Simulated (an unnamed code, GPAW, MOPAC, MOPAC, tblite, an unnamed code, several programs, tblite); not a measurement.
# LaSb: cheap methods against density-functional theory

Aim: run LaSb through methods of unlike cost and see what each gets.

Program: MOPAC, tblite, the unnamed code (versions at each run). Level of theory: no spin polarisation, static lattice; gaps from single points on the cell relaxed beforehand with r²SCAN. These are calculated values, not measurements.

## Step 1: Starting point

It takes space group Fm-3m (No. 225, cubic). The conventional cell has a = 6.563 Å, b = 6.563 Å, c = 6.563 Å, α = 90.00°, β = 90.00°, γ = 90.00°. Around La (site symmetry m-3m) lie 6 Sb at 3.28 Å. Sb (site symmetry m-3m) is surrounded by 6 La at 3.28 Å.

Coordinates:

```cif
data_structure
_symmetry_space_group_name_H-M 'Fm-3m'
_symmetry_Int_Tables_number 225
_cell_length_a 6.5628
_cell_length_b 6.5628
_cell_length_c 6.5628
_cell_angle_alpha 90.000
_cell_angle_beta 90.000
_cell_angle_gamma 90.000
_cell_volume 282.66
loop_
_atom_site_label
_atom_site_type_symbol
_atom_site_symmetry_multiplicity
_atom_site_Wyckoff_symbol
_atom_site_fract_x
_atom_site_fract_y
_atom_site_fract_z
_atom_site_occupancy
La1 La 4 a 0.00000 0.00000 0.00000 1
Sb1 Sb 4 b 0.50000 0.00000 0.00000 1
```

## Step 2: PM7 (semi-empirical, MOPAC 23.2.5)

The gap of PM6 and PM7 is a difference of Hartree-Fock-like orbital energies, with no screening; it often comes out too large, and it hangs on the parameters.

run.mop reads:

```
PM7 1SCF GRADIENTS AUX(PRECISION=6) THREADS=1
crystal as a cluster of 2x2x2 conventional cells

La 6.562770 1 0.000000 1 0.000000 1
Sb 9.844155 1 3.281385 1 3.281385 1
La 9.844155 1 3.281385 1 0.000000 1
Sb 0.000000 1 6.562770 1 3.281385 1
La 9.844155 1 0.000000 1 3.281385 1
Sb 0.000000 1 3.281385 1 6.562770 1
La 0.000000 1 0.000000 1 0.000000 1
Sb 3.281385 1 3.281385 1 3.281385 1
La 3.281385 1 3.281385 1 0.000000 1
Sb 6.562770 1 6.562770 1 3.281385 1
La 6.562770 1 6.562770 1 0.000000 1
Sb 9.844155 1 9.844155 1 3.281385 1
La 9.844155 1 9.844155 1 0.000000 1
Sb 0.000000 1 0.000000 1 3.281385 1
La 3.281385 1 0.000000 1 3.281385 1
Sb 6.562770 1 3.281385 1 6.562770 1
La 6.562770 1 3.281385 1 3.281385 1
Sb 9.844155 1 6.562770 1 6.562770 1
La 9.844155 1 6.562770 1 3.281385 1
Sb 0.000000 1 9.844155 1 6.562770 1
La 6.562770 1 0.000000 1 6.562770 1
Sb 9.844155 1 3.281385 1 9.844155 1
La 9.844155 1 3.281385 1 6.562770 1
Sb 0.000000 1 6.562770 1 9.844155 1
La 9.844155 1 0.000000 1 9.844155 1
Sb 0.000000 1 3.281385 1 0.000000 1
La 0.000000 1 6.562770 1 0.000000 1
Sb 3.281385 1 9.844155 1 3.281385 1
La 3.281385 1 9.844155 1 0.000000 1
Sb 6.562770 1 0.000000 1 3.281385 1
La 0.000000 1 3.281385 1 3.281385 1
Sb 3.281385 1 6.562770 1 6.562770 1
La 3.281385 1 6.562770 1 3.281385 1
Sb 6.562770 1 9.844155 1 6.562770 1
La 6.562770 1 9.844155 1 3.281385 1
Sb 9.844155 1 0.000000 1 6.562770 1
La 0.000000 1 0.000000 1 6.562770 1
Sb 3.281385 1 3.281385 1 9.844155 1
La 3.281385 1 3.281385 1 6.562770 1
Sb 6.562770 1 6.562770 1 9.844155 1
La 6.562770 1 6.562770 1 6.562770 1
Sb 9.844155 1 9.844155 1 9.844155 1
La 9.844155 1 9.844155 1 6.562770 1
Sb 0.000000 1 0.000000 1 9.844155 1
La 3.281385 1 0.000000 1 9.844155 1
Sb 6.562770 1 3.281385 1 0.000000 1
La 6.562770 1 3.281385 1 9.844155 1
Sb 9.844155 1 6.562770 1 0.000000 1
La 9.844155 1 6.562770 1 9.844155 1
Sb 0.000000 1 9.844155 1 0.000000 1
La 0.000000 1 9.844155 1 3.281385 1
Sb 3.281385 1 0.000000 1 6.562770 1
La 0.000000 1 6.562770 1 6.562770 1
Sb 3.281385 1 9.844155 1 9.844155 1
La 3.281385 1 9.844155 1 6.562770 1
Sb 6.562770 1 0.000000 1 9.844155 1
La 0.000000 1 3.281385 1 9.844155 1
Sb 3.281385 1 6.562770 1 0.000000 1
La 3.281385 1 6.562770 1 9.844155 1
Sb 6.562770 1 9.844155 1 0.000000 1
La 6.562770 1 9.844155 1 9.844155 1
Sb 9.844155 1 0.000000 1 0.000000 1
La 0.000000 1 9.844155 1 9.844155 1
Sb 3.281385 1 0.000000 1 0.000000 1
Tv 13.125540 1 0.000000 1 0.000000 1
Tv 0.000000 1 13.125540 1 0.000000 1
Tv 0.000000 1 0.000000 1 13.125540 1
```

Launch:

```sh
$ mopac run.mop
```

The program printed, shortened:

```text
[...]
           Empirical Formula: La32 Sb32  =    64 atoms
[...]
     SCF FIELD WAS ACHIEVED
[...]
                                                       MOPAC v23.2.5 Linux
          FINAL HEAT OF FORMATION =      37847.76011 KCAL/MOL =  158355.02832 KJ/MOL
          Calculated Heat of Formation is very large, re-run using keyword 'CHECK'
          H.o.F. per unit cell    =       1182.74250 KCAL, for 32 unit cells, unit cell = La1 Sb1
          GRADIENT NORM           =      14843.02927          =       1855.37866 PER ATOM
          IONIZATION POTENTIAL    =          8.571655 EV
          HOMO LUMO ENERGIES (EV) =         -8.572 -5.337
          NO. OF FILLED LEVELS    =        128
          MOLECULAR WEIGHT        =       8340.9920         POINT GROUP:  Td
          VOLUME OF UNIT CELL     =       2261.265 CUBIC ANGSTROMS
          DENSITY                 =          6.125 GRAMS/CC
[...]
                             CARTESIAN COORDINATES
   1   La        6.562770000     0.000000000     0.000000000
   2   Sb        9.844155000     3.281385000     3.281385000
   3   La        9.844155000     3.281385000     0.000000000
   4   Sb        0.000000000     6.562770000     3.281385000
   5   La        9.844155000     0.000000000     3.281385000
   6   Sb        0.000000000     3.281385000     6.562770000
   7   La        0.000000000     0.000000000     0.000000000
   8   Sb        3.281385000     3.281385000     3.281385000
   9   La        3.281385000     3.281385000     0.000000000
  10   Sb        6.562770000     6.562770000     3.281385000
  11   La        6.562770000     6.562770000     0.000000000
  12   Sb        9.844155000     9.844155000     3.281385000
  13   La        9.844155000     9.844155000     0.000000000
[...]
              NET ATOMIC CHARGES AND DIPOLE CONTRIBUTIONS
  ATOM NO.   TYPE          CHARGE      No. of ELECS.   s-Pop       p-Pop       d-Pop
    1         La           1.948665        1.0513     0.60299     0.10427     0.34407
    2         Sb          -1.948654        6.9487     1.93543     4.71321     0.30001
    3         La           1.948646        1.0514     0.60300     0.10427     0.34409
    4         Sb          -1.948635        6.9486     1.93543     4.71319     0.30001
    5         La           1.948664        1.0513     0.60299     0.10427     0.34407
    6         Sb          -1.948670        6.9487     1.93543     4.71323     0.30001
    7         La           1.948652        1.0513     0.60300     0.10427     0.34408
    8         Sb          -1.948660        6.9487     1.93543     4.71322     0.30001
    9         La           1.948644        1.0514     0.60299     0.10427     0.34409
   10         Sb          -1.948744        6.9487     1.93543     4.71331     0.30000
   11         La           1.948640        1.0514     0.60300     0.10427     0.34409
   12         Sb          -1.948634        6.9486     1.93543     4.71319     0.30001
[...]
 * JOB ENDED NORMALLY *
[...]
```

Gap 3.23 eV. The 64 atoms of the cluster fold only a few k-points onto the zone centre, so gap and energy may not be converged in the cluster's size. The state is unphysical (a heat of formation of +591 kcal/mol an atom), so these numbers say nothing of the crystal.

## Step 3: GFN1-xTB (tight binding, tblite 0.8.0)

run.py reads:

```python
import json
from ase import Atoms
from ase.build import make_supercell
from ase.units import Bohr, GPa, Hartree
from tblite.interface import Calculator

atoms = Atoms(['La', 'Sb'],
              cell=[[0.0, 3.281385, 3.281385], [3.281385, 0.0, 3.281385], [3.281385, 3.281385, 0.0]],
              scaled_positions=[[-0.0, 0.0, 0.0], [0.5, 0.5, 0.5]],
              pbc=True)
cluster = make_supercell(atoms, [[-2, 2, 2], [2, -2, 2], [2, 2, -2]])
calc = Calculator('GFN1-xTB', cluster.numbers, cluster.positions / Bohr, lattice=cluster.cell[:] / Bohr, periodic=cluster.pbc)
calc.set('temperature', 0.02 / Hartree)
calc.set('max-iter', 150)
res = calc.singlepoint()
levels = res.get('orbital-energies') * Hartree
nv = round(res.get('orbital-occupations').sum() / 2)
cells = len(cluster) // len(atoms)
out = {'energy_per_cell': res.get('energy') * Hartree / cells, 'homo': levels[nv - 1], 'lumo': levels[nv],
       'stress': (-res.get('virial') * Hartree / cluster.get_volume() / GPa).tolist(), 'charges': res.get('charges')[:len(atoms)].tolist(), 'electrons': 2 * nv / cells}
json.dump(out, open('results.json', 'w'))
for key, value in out.items():
    print(key, value)
```

Launch:

```sh
$ python run.py
```

The program printed:

```text
------------------------------------------------------------
  cycle        total energy    energy error   density error
------------------------------------------------------------
      1     -92.53276472831  -9.1923381E+01   1.1550046E+00
      2     -92.02233455372   5.1043017E-01   2.6346632E+00
      3     -105.2196858758  -1.3197351E+01   7.8635709E-01
      4     -99.71237742050   5.5073085E+00   6.4927329E-01
      5     -105.1896207520  -5.4772433E+00   5.1129465E-01
      6     -105.7587860474  -5.6916530E-01   4.7440329E-01
      7     -106.6432679564  -8.8448191E-01   4.2358622E-01
      8     -106.7825082095  -1.3924025E-01   4.1492559E-01
      9     -106.7822844949   2.2371455E-04   4.1493648E-01
     10     -106.8810663291  -9.8781834E-02   4.0725349E-01
     11     -109.7228002830  -2.8417340E+00   1.6318480E-01
     12     -108.2946904397   1.4281098E+00   3.1673227E-01
     13     -108.0069901866   2.8770025E-01   3.4710574E-01
     14     -108.5144631888  -5.0747300E-01   3.0307992E-01
     15     -108.4118619458   1.0260124E-01   3.1880030E-01
     16     -108.4026107539   9.2511918E-03   3.2061634E-01
     17     -105.9413958280   2.4612149E+00   4.2655539E-01
     18     -101.8582144040   4.0831814E+00   7.6975633E-01
     19     -107.6860355777  -5.8278212E+00   3.9090717E-01
     20     -107.7410279775  -5.4992400E-02   4.1261145E-01
     21     -108.5023698514  -7.6134187E-01   4.2505464E-01
     22     -109.0489749879  -5.4660514E-01   3.5771375E-01
     23     -109.2667639039  -2.1778892E-01   2.7833220E-01
     24     -109.5013801160  -2.3461621E-01   2.4801975E-01
     25     -109.6854756959  -1.8409558E-01   2.1278355E-01
     26     -109.9500696084  -2.6459391E-01   1.4340359E-01
     27     -109.9111199095   3.8949699E-02   1.2951454E-01
[... 54 lines of this table left out ...]
     82     -110.2909528503  -2.1220597E-05   6.1399085E-04
     83     -110.2909536089  -7.5861772E-07   5.8346776E-04
     84     -110.2909565944  -2.9855252E-06   4.5795477E-04
     85     -110.2909610642  -4.4697480E-06   1.1581449E-04
     86     -110.2909611709  -1.0669829E-07   9.1059041E-05
     87     -110.2909612565  -8.5651919E-08   6.0383036E-05
     88     -110.2909612942  -3.7694917E-08   4.4162637E-05
     89     -110.2909612655   2.8749511E-08   5.5706701E-05
     90     -110.2909612941  -2.8672090E-08   4.0096135E-05
     91     -110.2909613154  -2.1273095E-08   2.1951314E-05
     92     -110.2909612758   3.9664698E-08   4.5926104E-05
     93     -110.2909612988  -2.3050433E-08   3.2719881E-05
     94     -110.2909613206  -2.1781233E-08   9.5096235E-06
------------------------------------------------------------

energy_per_cell -93.78656010915923
homo -7.062415538131773
lumo -7.062415534468187
stress [[-14.819636125649863, 2.626998290047346e-11, 5.705425648810758e-11], [2.626998917156368e-11, -14.819636125236425, -3.104359532041513e-12], [5.705417356126942e-11, -3.1045032657238716e-12, -14.819636125912474]]
charges [0.12128309216921274, -0.1212899656216111]
electrons 8.0
```

No gap; pressure -14.8 GPa. The 64 atoms of the cluster fold only a few k-points onto the zone centre, so gap and energy may not be converged in the cluster's size.

Further single points at scaled volumes (the reference cell, shape and fractional coordinates held; logs not shown):

```
volume (Å³/atom)  energy (meV/atom, from the lowest)
           31.09                                 0.0
           33.21                               233.4
           35.33                               438.0
           37.45                               626.0
           39.57                               800.4
```

The lowest point lies at the end of the range, so no fit is made.

## Step 4: GFN2-xTB (tight binding, tblite 0.8.0)

run.py reads:

```python
import json
from ase import Atoms
from ase.build import make_supercell
from ase.units import Bohr, GPa, Hartree
from tblite.interface import Calculator

atoms = Atoms(['La', 'Sb'],
              cell=[[0.0, 3.281385, 3.281385], [3.281385, 0.0, 3.281385], [3.281385, 3.281385, 0.0]],
              scaled_positions=[[-0.0, 0.0, 0.0], [0.5, 0.5, 0.5]],
              pbc=True)
cluster = make_supercell(atoms, [[-2, 2, 2], [2, -2, 2], [2, 2, -2]])
calc = Calculator('GFN2-xTB', cluster.numbers, cluster.positions / Bohr, lattice=cluster.cell[:] / Bohr, periodic=cluster.pbc)
calc.set('temperature', 0.02 / Hartree)
calc.set('max-iter', 150)
res = calc.singlepoint()
levels = res.get('orbital-energies') * Hartree
nv = round(res.get('orbital-occupations').sum() / 2)
cells = len(cluster) // len(atoms)
out = {'energy_per_cell': res.get('energy') * Hartree / cells, 'homo': levels[nv - 1], 'lumo': levels[nv],
       'stress': (-res.get('virial') * Hartree / cluster.get_volume() / GPa).tolist(), 'charges': res.get('charges')[:len(atoms)].tolist(), 'electrons': 2 * nv / cells}
json.dump(out, open('results.json', 'w'))
for key, value in out.items():
    print(key, value)
```

Launch:

```sh
$ python run.py
```

The program printed:

```text
------------------------------------------------------------
  cycle        total energy    energy error   density error
------------------------------------------------------------
      1     -94.40198695692  -9.4619831E+01   4.0045708E-01
      2     -80.60068205209   1.3801305E+01   7.0219474E-01
      3     -109.1655889752  -2.8564907E+01   4.4939135E-01
      4     -109.3439163688  -1.7832739E-01   4.1520124E-01
      5     -115.9860017393  -6.6420854E+00   1.5582786E-01
      6     -115.1660207152   8.1998102E-01   1.5368198E-01
      7     -114.0680194065   1.0980013E+00   2.3257080E-01
      8     -115.4964060754  -1.4283867E+00   1.5136462E-01
      9     -115.9718026186  -4.7539654E-01   9.7813314E-02
     10     -116.2285161438  -2.5671353E-01   3.2634121E-02
     11     -116.2364238491  -7.9077053E-03   5.5114490E-03
     12     -116.2345369032   1.8869459E-03   6.4240143E-03
     13     -116.2345407105  -3.8073390E-06   7.3908865E-03
     14     -116.2282362648   6.3044457E-03   9.4706962E-03
     15     -116.2289736811  -7.3741633E-04   9.2193748E-03
     16     -116.2344264558  -5.4527747E-03   5.3539584E-03
     17     -116.2358893457  -1.4628899E-03   3.6012634E-03
     18     -116.2368401915  -9.5084578E-04   1.5739067E-03
     19     -116.2368583231  -1.8131646E-05   1.5129411E-03
     20     -116.2369994662  -1.4114305E-04   8.8105592E-04
     21     -116.2370670585  -6.7592301E-05   2.5843984E-04
     22     -116.2370730089  -5.9503886E-06   2.6794113E-05
     23     -116.2370730684  -5.9489608E-08   1.1576533E-05
------------------------------------------------------------

energy_per_cell -98.84287080019442
homo -15.009120891326534
lumo -9.935288937225337
stress [[-17.93609904019746, -9.332445687871244e-12, -3.4339686930941286e-12], [-9.332452262647532e-12, -17.936096089648466, -4.660103472489018e-12], [-3.433979265350185e-12, -4.6599748202459886e-12, -17.93609393854708]]
charges [0.9996238422020584, -0.9996173339799956]
electrons 8.0
```

Gap 5.07 eV; pressure -17.9 GPa. The 64 atoms of the cluster fold only a few k-points onto the zone centre, so gap and energy may not be converged in the cluster's size.

Further single points at scaled volumes (the reference cell, shape and fractional coordinates held; logs not shown):

| volume (Å³/atom) | energy (meV/atom, from the lowest) |
| --- | --- |
| 31.09 | 0.0 |
| 33.21 | 243.7 |
| 35.33 | 485.2 |
| 37.45 | 716.4 |
| 39.57 | 934.1 |

The lowest point lies at the end of the range, so no fit is made.

## Step 5: coarse PBE (low cutoff and mesh, the unnamed code)

input.yaml reads:

```yaml
crystal:
  lattice:
    - [0.0, 3.2813850003, 3.2813850003]
    - [3.2813850003, 0.0, 3.2813850003]
    - [3.2813850003, 3.2813850003, 0.0]
  atoms:
    - { symbol: La, position: [0.0, 0.0, 0.0] }
    - { symbol: Sb, position: [0.5, 0.5, 0.5] }
kpoints:
  mp_grid: { grid: [4, 4, 4] }
  band_path:
    path:
      - [0.0, 0.0, 0.0]
      - [0.5, 0.0, 0.5]
      - [0.625, 0.25, 0.625]
      - [0.375, 0.375, 0.75]
      - [0.5, 0.5, 0.5]
      - [0.5, 0.25, 0.75]
    npoints: 1
hamiltonian:
  xc: pbe
scf:
  occupations: { method: fermi_dirac, width: 0.02 }
  n_extra_bands: 4
output:
  forces: true
  stress: true
  eigenvalues: true
basis:
  ecutwfc: 260
```

Launch:

```sh
$ dft run input.yaml --threads 2 --pin off --max-ram 2764MiB --backend cpu --events-out ev --progress --plain --runs-dir out
```

The program printed, shortened:

```text
Warning: basis.ecutwfc = 260 eV is below the records' recommended 420 eV, and the density's cutoff is lower with it unless basis.ecutrho_ratio is high enough to keep the records' density cutoff: compare with a run at a higher cutoff
Warning: RAYON_NUM_THREADS=2 ignored (pool sized by the plan → 2); use --threads N
scf.n_extra_bands = 4 over 13 filled bands (N_el = 26.0): the run solves 17 bands
[...]
Pseudopotentials: kind: paw
Pseudopotential: La, paw, valence charge 11, recommended cutoff 420 eV (normal), La.paw
Pseudopotential: Sb, paw, valence charge 15, recommended cutoff 420 eV (normal), Sb.paw
Functional definition: PBE
[...]
Crystal: 2 atoms, lattice volume = 70.665 Å³
Basis set: ecut = 260 eV, 645 PW (Γ), exchange–correlation on 50×50×50 points (8 copies of the dense FFT grid, shifted against one another)
Bands: 17, of which v1, the nominal top of the filled ones, is band 13 counted from 1 (12 counted from 0)
Symmetry: 48 space group operations
Space group: Fm-3m (ITA 225), of the structure as read, at distance tolerance 4.1e-5 Å
k-points: 8 of 64
[...]
SCF iter   1: F=—  HF=-12736.211644 eV  |F-HF|=—  |Δ(HF+E_count)|=         —  Δρ=7.91e-3  dr2=1.63e-2  ethr=1.77e-3  ⟨swp⟩=5.0  Hψ=599  notcnv=0
[...]
SCF iter   6: F=-12736.205861 eV  HF=-12736.205861 eV  |F-HF|=3.99e-9  |Δ(HF+E_count)|=   4.48e-7  Δρ=7.68e-6  dr2=2.96e-8  ethr=3.85e-10  ⟨swp⟩=6.6  Hψ=664  notcnv=0
[...]
NSCF: frozen V_eff on 6 k-points
SCF converged after 6 iterations
Free energy (F): -12736.205861 eV
[...]
E sigma→0 (E₀):  -12736.205860 eV
Entropy (-TS):   -0.000001 eV (-0.001 meV/atom)
Fermi energy:    9.265969 eV
[...]
--- Forces (eV/Å), atoms counted from 1 ---
  atom   1  La    -0.00000000     0.00000000     0.00000000
  atom   2  Sb     0.00000000    -0.00000000    -0.00000000
[...]
--- Stress (GPa, compression-positive) ---
        0.051847      -0.000000       0.000000
        0.000000       0.051847       0.000000
        0.000000       0.000000       0.051847
  P = ⅓ Tr σ = 0.0518 GPa (0.518 kbar)
--- Band table (eV; the first three rows and the last of 8) ---
  k-point 0: bands = ["-23.4136", "-18.6339", "-18.6339", "-18.5759", "-18.5759", "-18.5759", "-6.9985", "-6.9985", "-6.9985", "0.3664", "9.4723", "9.4723", "9.4723", "10.5301", "10.5301", "10.5301", "11.1674"]
[...]
```

It took 0.44 s on 2 threads of Arm Neoverse V2, shared host; peak memory 0.28 GiB.

No gap; pressure 0.1 GPa.

Further single points at scaled volumes (the reference cell, shape and fractional coordinates held; logs not shown):

| volume (Å³/atom) | energy (meV/atom, from the lowest) |
| --- | --- |
| 32.51 | 48.2 |
| 33.92 | 33.5 |
| 35.33 | 0.0 |
| 36.75 | 20.5 |
| 38.16 | 53.2 |
| 39.57 | 70.4 |

No fit is made from these points.

## Step 6: PBE (plane waves, the unnamed code)

input.yaml: that of step 5 with these lines changed.

```diff
@@ -9,3 +9,3 @@
 kpoints:
-  mp_grid: { grid: [4, 4, 4] }
+  mp_grid: { grid: [6, 6, 6] }
   band_path:
@@ -28,3 +28 @@
   eigenvalues: true
-basis:
-  ecutwfc: 260
```

Launch:

```sh
$ dft run input.yaml --threads 2 --pin off --max-ram 2764MiB --backend cpu --events-out ev --progress --plain --runs-dir out
```

The program printed, shortened:

```text
Warning: RAYON_NUM_THREADS=2 ignored (pool sized by the plan → 2); use --threads N
scf.n_extra_bands = 4 over 13 filled bands (N_el = 26.0): the run solves 17 bands
[...]
[... 4 set-up lines as earlier in the session ...]
[...]
Crystal: 2 atoms, lattice volume = 70.665 Å³
Basis set: ecut = 420 eV, 1411 PW (Γ), exchange–correlation on 64×64×64 points (8 copies of the dense FFT grid, shifted against one another)
Bands: 17, of which v1, the nominal top of the filled ones, is band 13 counted from 1 (12 counted from 0)
[... 2 set-up lines as earlier in the session ...]
k-points: 16 of 216
[...]
SCF iter   8: F=-12737.130978 eV  HF=-12737.130978 eV  |F-HF|=3.43e-9  |Δ(HF+E_count)|=   2.08e-7  Δρ=2.12e-6  dr2=4.38e-9  ethr=3.85e-10  ⟨swp⟩=3.8  Hψ=1256  notcnv=0
[...]
NSCF: frozen V_eff on 6 k-points
SCF converged after 8 iterations
Free energy (F): -12737.130978 eV
[...]
E sigma→0 (E₀):  -12737.130962 eV
Entropy (-TS):   -0.000034 eV (-0.017 meV/atom)
Fermi energy:    9.193755 eV
[...]
--- Forces (eV/Å), atoms counted from 1 ---
  atom   1  La    -0.00000000     0.00000000     0.00000000
  atom   2  Sb     0.00000000    -0.00000000     0.00000000
[...]
--- Stress (GPa, compression-positive) ---
       -0.255722       0.000000      -0.000000
        0.000000      -0.255722       0.000000
       -0.000000       0.000000      -0.255722
  P = ⅓ Tr σ = -0.2557 GPa (-2.557 kbar)
--- Band table (eV; the first three rows and the last of 16) ---
  k-point 0: bands = ["-23.3865", "-18.3856", "-18.3856", "-18.3601", "-18.3601", "-18.3601", "-6.9956", "-6.9956", "-6.9956", "0.3896", "9.4222", "9.4222", "9.4222", "10.5315", "10.5315", "10.5315", "11.0736"]
[...]
```

It took 1 s on 2 threads of Arm Neoverse V2, shared host; peak memory 0.33 GiB.

No gap; pressure -0.3 GPa.

An earlier relaxation at this level, not shown, gives 35.19 Å³ an atom.

Further single points at scaled volumes (its own cell, shape and fractional coordinates held; logs not shown):

```csv
volume (Å³/atom),"energy (meV/atom, from the lowest)"
33.08,22.5
34.13,5.2
35.19,0.0
36.25,5.2
37.30,19.4
```

A third-order Birch-Murnaghan fit gives V₀ = 35.16 Å³ an atom and B₀ = 53 GPa, with shape and fractional coordinates held.

(Continued in part 2 of 2.)
